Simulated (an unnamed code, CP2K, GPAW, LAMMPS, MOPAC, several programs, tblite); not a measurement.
# What cheap methods get right for Zn2SeS, part 2 of 3

Aim: run Zn2SeS through methods of unlike cost and see what each gets.

Several programs; a static lattice, no spin polarisation.

## (4) PM7 (semi-empirical, MOPAC 23.2.5)

The gap of PM6 and PM7 is a difference of Hartree-Fock-like orbital energies, with no screening; it often comes out too large, and it hangs on the parameters.

Contents of run.mop:

```
PM7 1SCF GRADIENTS AUX(PRECISION=6) THREADS=1
crystal as a cluster of 3x3x1 conventional cells

Zn 1.953922 1 1.128097 1 -12.702220 1
Zn 1.953922 1 1.128097 1 -3.262722 1
Se 1.953922 1 1.128097 1 -0.809118 1
S 1.953922 1 1.128097 1 -10.371844 1
Zn -0.000000 1 4.512390 1 -12.702220 1
Zn -0.000000 1 4.512390 1 -3.262722 1
Se -0.000000 1 4.512390 1 -0.809118 1
S -0.000000 1 4.512390 1 -10.371844 1
Zn -0.000000 1 2.256195 1 -6.314953 1
Zn -0.000000 1 2.256195 1 -16.037256 1
Se -0.000000 1 2.256195 1 -13.583652 1
S -0.000000 1 2.256195 1 -3.984577 1
Zn -0.000000 1 0.000000 1 -19.089487 1
Zn -0.000000 1 0.000000 1 -9.649989 1
Se -0.000000 1 0.000000 1 -7.196385 1
S -0.000000 1 0.000000 1 -16.759110 1
Zn -1.953922 1 7.896682 1 -12.702220 1
Zn -1.953922 1 7.896682 1 -3.262722 1
Se -1.953922 1 7.896682 1 -0.809118 1
S -1.953922 1 7.896682 1 -10.371844 1
Zn -1.953922 1 5.640487 1 -6.314953 1
Zn -1.953922 1 5.640487 1 -16.037256 1
Se -1.953922 1 5.640487 1 -13.583652 1
S -1.953922 1 5.640487 1 -3.984577 1
Zn -1.953922 1 3.384292 1 -19.089487 1
Zn -1.953922 1 3.384292 1 -9.649989 1
Se -1.953922 1 3.384292 1 -7.196385 1
S -1.953922 1 3.384292 1 -16.759110 1
Zn -3.907844 1 9.024779 1 -6.314953 1
Zn -3.907844 1 9.024779 1 -16.037256 1
Se -3.907844 1 9.024779 1 -13.583652 1
S -3.907844 1 9.024779 1 -3.984577 1
Zn -3.907844 1 6.768584 1 -19.089487 1
Zn -3.907844 1 6.768584 1 -9.649989 1
Se -3.907844 1 6.768584 1 -7.196385 1
S -3.907844 1 6.768584 1 -16.759110 1
Zn 5.861766 1 1.128097 1 -12.702220 1
Zn 5.861766 1 1.128097 1 -3.262722 1
Se 5.861766 1 1.128097 1 -0.809118 1
S 5.861766 1 1.128097 1 -10.371844 1
Zn 3.907844 1 4.512390 1 -12.702220 1
Zn 3.907844 1 4.512390 1 -3.262722 1
Se 3.907844 1 4.512390 1 -0.809118 1
S 3.907844 1 4.512390 1 -10.371844 1
Zn 3.907844 1 2.256195 1 -6.314953 1
Zn 3.907844 1 2.256195 1 -16.037256 1
Se 3.907844 1 2.256195 1 -13.583652 1
S 3.907844 1 2.256195 1 -3.984577 1
Zn 3.907844 1 0.000000 1 -19.089487 1
Zn 3.907844 1 0.000000 1 -9.649989 1
Se 3.907844 1 0.000000 1 -7.196385 1
S 3.907844 1 0.000000 1 -16.759110 1
Zn 1.953922 1 7.896682 1 -12.702220 1
Zn 1.953922 1 7.896682 1 -3.262722 1
Se 1.953922 1 7.896682 1 -0.809118 1
S 1.953922 1 7.896682 1 -10.371844 1
Zn 1.953922 1 5.640487 1 -6.314953 1
Zn 1.953922 1 5.640487 1 -16.037256 1
Se 1.953922 1 5.640487 1 -13.583652 1
S 1.953922 1 5.640487 1 -3.984577 1
Zn 1.953922 1 3.384292 1 -19.089487 1
Zn 1.953922 1 3.384292 1 -9.649989 1
Se 1.953922 1 3.384292 1 -7.196385 1
S 1.953922 1 3.384292 1 -16.759110 1
Zn -0.000000 1 9.024779 1 -6.314953 1
Zn 0.000000 1 9.024779 1 -16.037256 1
Se -0.000000 1 9.024779 1 -13.583652 1
S -0.000000 1 9.024779 1 -3.984577 1
Zn 0.000000 1 6.768584 1 -19.089487 1
Zn 0.000000 1 6.768584 1 -9.649989 1
Se 0.000000 1 6.768584 1 -7.196385 1
S 0.000000 1 6.768584 1 -16.759110 1
Zn 9.769610 1 1.128097 1 -12.702220 1
Zn 9.769610 1 1.128097 1 -3.262722 1
Se 9.769610 1 1.128097 1 -0.809118 1
S 9.769610 1 1.128097 1 -10.371844 1
Zn 7.815688 1 4.512390 1 -12.702220 1
Zn 7.815688 1 4.512390 1 -3.262722 1
Se 7.815688 1 4.512390 1 -0.809118 1
S 7.815688 1 4.512390 1 -10.371844 1
Zn 7.815688 1 2.256195 1 -6.314953 1
Zn 7.815688 1 2.256195 1 -16.037256 1
Se 7.815688 1 2.256195 1 -13.583652 1
S 7.815688 1 2.256195 1 -3.984577 1
Zn 7.815688 1 0.000000 1 -19.089487 1
Zn 7.815688 1 0.000000 1 -9.649989 1
Se 7.815688 1 0.000000 1 -7.196385 1
S 7.815688 1 0.000000 1 -16.759110 1
Zn 5.861766 1 7.896682 1 -12.702220 1
Zn 5.861766 1 7.896682 1 -3.262722 1
Se 5.861766 1 7.896682 1 -0.809118 1
S 5.861766 1 7.896682 1 -10.371844 1
Zn 5.861766 1 5.640487 1 -6.314953 1
Zn 5.861766 1 5.640487 1 -16.037256 1
Se 5.861766 1 5.640487 1 -13.583652 1
S 5.861766 1 5.640487 1 -3.984577 1
Zn 5.861766 1 3.384292 1 -19.089487 1
Zn 5.861766 1 3.384292 1 -9.649989 1
Se 5.861766 1 3.384292 1 -7.196385 1
S 5.861766 1 3.384292 1 -16.759110 1
Zn 3.907844 1 9.024779 1 -6.314953 1
Zn 3.907844 1 9.024779 1 -16.037256 1
Se 3.907844 1 9.024779 1 -13.583652 1
S 3.907844 1 9.024779 1 -3.984577 1
Zn 3.907844 1 6.768584 1 -19.089487 1
Zn 3.907844 1 6.768584 1 -9.649989 1
Se 3.907844 1 6.768584 1 -7.196385 1
S 3.907844 1 6.768584 1 -16.759110 1
Tv -5.861766 1 10.152877 1 0.000000 1
Tv 11.723532 1 0.000000 1 0.000000 1
Tv 0.000000 1 0.000000 1 -19.161801 1
```

Command:

```console
$ mopac run.mop
```

Log, cut to the lines that bear on the results:

```text
[...]
           Empirical Formula: Zn54 Se27 S27  =   108 atoms
[...]
     SCF FIELD WAS ACHIEVED
[...]
                                                       MOPAC v23.2.5 Linux
          FINAL HEAT OF FORMATION =      -2302.23081 KCAL/MOL =   -9632.53369 KJ/MOL
          H.o.F. per unit cell    =        -85.26781 KCAL, for 27 unit cells, unit cell = Zn2 Se1 S1
          GRADIENT NORM           =        106.87896          =       10.28443 PER ATOM
          IONIZATION POTENTIAL    =          7.350931 EV
          HOMO LUMO ENERGIES (EV) =         -7.351 -5.416
          NO. OF FILLED LEVELS    =        216
          MOLECULAR WEIGHT        =       6528.0600         POINT GROUP:  C1
          VOLUME OF UNIT CELL     =       2280.783 CUBIC ANGSTROMS
          DENSITY                 =          4.753 GRAMS/CC
                              A   =         11.724 ANGSTROMS
                              B   =         11.724 ANGSTROMS
                              C   =         19.162 ANGSTROMS
[...]
 * JOB ENDED NORMALLY *
[...]
```

Hardware: 1 thread of Arm Neoverse V1, shared host.

Gap 1.93 eV. The 108 atoms of the cluster fold only a few k-points onto the zone centre, so gap and energy may not be converged in the cluster's size.

Further single points at scaled volumes (the reference cell, shape and fractional coordinates held; logs not shown):

```
volume (Å³/atom)  energy (meV/atom, from the lowest)
           18.58                               111.5
           19.85                                28.1
           21.12                                 0.0
           22.39                                 8.9
           23.65                                50.1
```

A third-order Birch-Murnaghan fit gives V₀ = 21.37 Å³ an atom and B₀ = 80 GPa, with shape and fractional coordinates held.

## (5) GFN2-xTB (tight binding, tblite 0.8.0)

Contents of run.py:

```python
import json
from ase import Atoms
from ase.build import make_supercell
from ase.units import Bohr, GPa, Hartree
from tblite.interface import Calculator

atoms = Atoms(['Zn', 'Zn', 'Se', 'S'],
              cell=[[1.953922, 1.128097, 6.387267], [-1.953922, 1.128097, 6.387267], [0.0, -2.256195, 6.387267]],
              scaled_positions=[[0.003774, 0.003774, 0.003774], [0.496394, 0.496394, 0.496394], [0.624441, 0.624441, 0.624441], [0.12539, 0.12539, 0.12539]],
              pbc=True)
cluster = make_supercell(atoms, [[0, 3, -3], [3, -3, 0], [-1, -1, -1]])
calc = Calculator('GFN2-xTB', cluster.numbers, cluster.positions / Bohr, lattice=cluster.cell[:] / Bohr, periodic=cluster.pbc)
calc.set('temperature', 0.02 / Hartree)
calc.set('max-iter', 150)
res = calc.singlepoint()
levels = res.get('orbital-energies') * Hartree
nv = round(res.get('orbital-occupations').sum() / 2)
cells = len(cluster) // len(atoms)
out = {'energy_per_cell': res.get('energy') * Hartree / cells, 'homo': levels[nv - 1], 'lumo': levels[nv],
       'stress': (-res.get('virial') * Hartree / cluster.get_volume() / GPa).tolist(), 'charges': res.get('charges')[:len(atoms)].tolist(), 'electrons': 2 * nv / cells}
json.dump(out, open('results.json', 'w'))
for key, value in out.items():
    print(key, value)
```

Command:

```console
$ python run.py
```

Log:

```text
------------------------------------------------------------
  cycle        total energy    energy error   density error
------------------------------------------------------------
      1     -177.4246395625  -1.7789592E+02   4.4535485E-01
      2     -189.9654643468  -1.2540825E+01   3.1294853E-01
      3     -205.6745923933  -1.5709128E+01   1.4952482E-01
      4     -206.8356649909  -1.1610726E+00   1.2502860E-01
      5     -208.6693290005  -1.8336640E+00   5.9185297E-02
      6     -209.1940763565  -5.2474736E-01   3.1428273E-02
      7     -209.3195471740  -1.2547082E-01   1.8743747E-02
      8     -209.3867728075  -6.7225633E-02   4.0782525E-03
      9     -209.3867613931   1.1414341E-05   4.0906505E-03
     10     -209.3765681681   1.0193225E-02   7.8410607E-03
     11     -209.3873320208  -1.0763853E-02   6.0971674E-04
     12     -209.3872824235   4.9597274E-05   6.3196273E-04
     13     -209.3873207322  -3.8308674E-05   3.8916250E-04
     14     -209.3873444658  -2.3733629E-05   2.9266772E-05
     15     -209.3873444418   2.4002816E-08   2.1112052E-05
     16     -209.3873444046   3.7240568E-08   2.1959740E-05
     17     -209.3873444743  -6.9727207E-08   1.2771949E-05
------------------------------------------------------------

energy_per_cell -211.02666144840492
homo -9.979351050799803
lumo -7.77933561082344
stress [[4.723832801176732, -1.1091696968902164e-05, -3.4511099645544026e-07], [-1.1091696968633227e-05, 4.723827469133176, 6.167292467544738e-06], [-3.4511099648470196e-07, 6.167292467601509e-06, 3.7550370951340604]]
charges [0.18465669365603066, 0.22784263747518474, -0.12185791536824131, -0.29063975944237136]
electrons 16.0
```

Hardware: 1 thread of Arm Neoverse V1, shared host.

Gap 2.20 eV; pressure 4.4 GPa. The 108 atoms of the cluster fold only a few k-points onto the zone centre, so gap and energy may not be converged in the cluster's size.

Further single points at scaled volumes (the reference cell, shape and fractional coordinates held; logs not shown):

```
volume (Å³/atom)  energy (meV/atom, from the lowest)
           18.58                               157.2
           19.85                                71.4
           21.12                                22.7
           22.39                                 1.1
           23.65                                 0.0
```

A third-order Birch-Murnaghan fit gives V₀ = 23.09 Å³ an atom and B₀ = 40 GPa, with shape and fractional coordinates held.

## (6) PBE/SZV (small basis, CP2K 2026.2)

A small atomic basis brings errors of its own in gap and pressure, and the grid adds noise to the pressure.

Contents of run.inp:

```
&GLOBAL
 PROJECT run
 RUN_TYPE ENERGY_FORCE
 PRINT_LEVEL LOW
&END GLOBAL
&FORCE_EVAL
 METHOD QS
 STRESS_TENSOR ANALYTICAL
 &DFT
  BASIS_SET_FILE_NAME BASIS_MOLOPT
  POTENTIAL_FILE_NAME GTH_POTENTIALS
  &QS
   EXTRAPOLATION USE_GUESS
  &END QS
  &MGRID
   CUTOFF 500
   REL_CUTOFF 50
  &END MGRID
  &XC
   &XC_FUNCTIONAL PBE
   &END XC_FUNCTIONAL
  &END XC
  &KPOINTS
   SCHEME MONKHORST-PACK 5 5 5
   SYMMETRY F
   FULL_GRID F
  &END KPOINTS
  &SCF
   ADDED_MOS 10
   EPS_SCF 1e-6
   MAX_SCF 80
   &DIAGONALIZATION
   &END DIAGONALIZATION
   &MIXING
    METHOD BROYDEN_MIXING
    ALPHA 0.3
   &END MIXING
   &SMEAR
    METHOD FERMI_DIRAC
    ELECTRONIC_TEMPERATURE [K] 232
   &END SMEAR
   &PRINT
    &ITERATION_INFO
    &END ITERATION_INFO
   &END PRINT
  &END SCF
  &PRINT
   &BAND_STRUCTURE
    FILE_NAME bands.bs
    ADDED_MOS 6
    &KPOINT_SET
     UNITS B_VECTOR
     SPECIAL_POINT 0.00000000 0.00000000 0.00000000
     NPOINTS 0
    &END KPOINT_SET
    &KPOINT_SET
     UNITS B_VECTOR
     SPECIAL_POINT -0.50000000 -0.50000000 -0.50000000
     NPOINTS 0
    &END KPOINT_SET
    &KPOINT_SET
     UNITS B_VECTOR
     SPECIAL_POINT -0.50000000 -0.18746228 -0.81253772
     NPOINTS 0
    &END KPOINT_SET
    &KPOINT_SET
     UNITS B_VECTOR
     SPECIAL_POINT -0.18746228 0.18746228 -0.50000000
     NPOINTS 0
    &END KPOINT_SET
    &KPOINT_SET
     UNITS B_VECTOR
     SPECIAL_POINT 0.00000000 0.00000000 -0.50000000
     NPOINTS 0
    &END KPOINT_SET
    &KPOINT_SET
     UNITS B_VECTOR
     SPECIAL_POINT 0.00000000 0.34373114 -0.34373114
     NPOINTS 0
    &END KPOINT_SET
    &KPOINT_SET
     UNITS B_VECTOR
     SPECIAL_POINT -0.34373114 0.00000000 -0.65626886
     NPOINTS 0
    &END KPOINT_SET
    &KPOINT_SET
     UNITS B_VECTOR
     SPECIAL_POINT -0.50000000 0.00000000 -0.50000000
     NPOINTS 0
    &END KPOINT_SET
    &KPOINT_SET
     UNITS B_VECTOR
     SPECIAL_POINT 0.25000000 0.00000000 0.00000000
     NPOINTS 0
    &END KPOINT_SET
    &KPOINT_SET
     UNITS B_VECTOR
     SPECIAL_POINT 0.00000000 0.25000000 0.00000000
     NPOINTS 0
    &END KPOINT_SET
    &KPOINT_SET
     UNITS B_VECTOR
     SPECIAL_POINT 0.00000000 0.00000000 0.25000000
     NPOINTS 0
    &END KPOINT_SET
    &KPOINT_SET
     UNITS B_VECTOR
     SPECIAL_POINT 0.25000000 0.25000000 0.00000000
     NPOINTS 0
    &END KPOINT_SET
    &KPOINT_SET
     UNITS B_VECTOR
     SPECIAL_POINT 0.25000000 0.00000000 0.25000000
     NPOINTS 0
    &END KPOINT_SET
    &KPOINT_SET
     UNITS B_VECTOR
     SPECIAL_POINT 0.00000000 0.25000000 0.25000000
     NPOINTS 0
    &END KPOINT_SET
    &KPOINT_SET
     UNITS B_VECTOR
     SPECIAL_POINT 0.25000000 0.25000000 0.25000000
     NPOINTS 0
    &END KPOINT_SET
   &END BAND_STRUCTURE
  &END PRINT
 &END DFT
 &SUBSYS
  &CELL
   A 6.77403818 0.00000000 0.00000000
   B 5.64684901 3.74174953 0.00000000
   C 5.64684901 1.70109383 3.33271200
  &END CELL
  &COORD
   SCALED
   Zn 0.00377386 0.00377386 0.00377386
   Zn 0.49639445 0.49639445 0.49639445
   Se 0.62444110 0.62444110 0.62444110
   S 0.12538959 0.12538959 0.12538959
  &END COORD
  &KIND Zn
   BASIS_SET SZV-MOLOPT-SR-GTH
   POTENTIAL GTH-PBE
  &END KIND
  &KIND Se
   BASIS_SET SZV-MOLOPT-SR-GTH
   POTENTIAL GTH-PBE
  &END KIND
  &KIND S
   BASIS_SET SZV-MOLOPT-SR-GTH
   POTENTIAL GTH-PBE
  &END KIND
 &END SUBSYS
 &PRINT
  &STRESS_TENSOR
  &END STRESS_TENSOR
  &FORCES
  &END FORCES
 &END PRINT
&END FORCE_EVAL
```

Command:

```console
$ cp2k.psmp -i run.inp
```

Log, cut to the lines that bear on the results:

```text
[...]
 CP2K| version string:                                       CP2K version 2026.2
[...]
                             - Atoms:                                          4
[...]
                             - Spherical basis functions:                     26
[...]
 Number of electrons:                                                         36
[...]
  *** SCF run converged in    14 steps ***
[...]
  Overlap energy of the core charge distribution:               0.00000001342281
  Self energy of the core charge distribution:               -203.39271541343484
  Core Hamiltonian energy:                                     61.64599183557348
  Hartree energy:                                              23.58303084332140
  Exchange-correlation energy:                                -22.55337465328778
  Electronic entropic energy:                                  -0.00000000000000
  Fermi energy:                                                 0.17890072117389
  Total energy:                                              -140.71706737440493
  Total energy (extrapolated to T->0):                       -140.71706737440493
[...]
 ENERGY| Total FORCE_EVAL ( QS ) energy [hartree]           -140.717067480786739
[...]
```

Hardware: 2 threads of Arm Neoverse V1, shared host.

Gap 1.92 eV; pressure 3.4 GPa.

Further single points at scaled volumes (the reference cell, shape and fractional coordinates held; logs not shown):

```
volume (Å³/atom)  energy (meV/atom, from the lowest)
           18.58                               166.5
           19.85                                56.1
           21.12                                 7.4
           22.39                                 0.0
           23.65                                24.3
```

A third-order Birch-Murnaghan fit gives V₀ = 21.97 Å³ an atom and B₀ = 74 GPa, with shape and fractional coordinates held.

(Continued in part 3 of 3.)
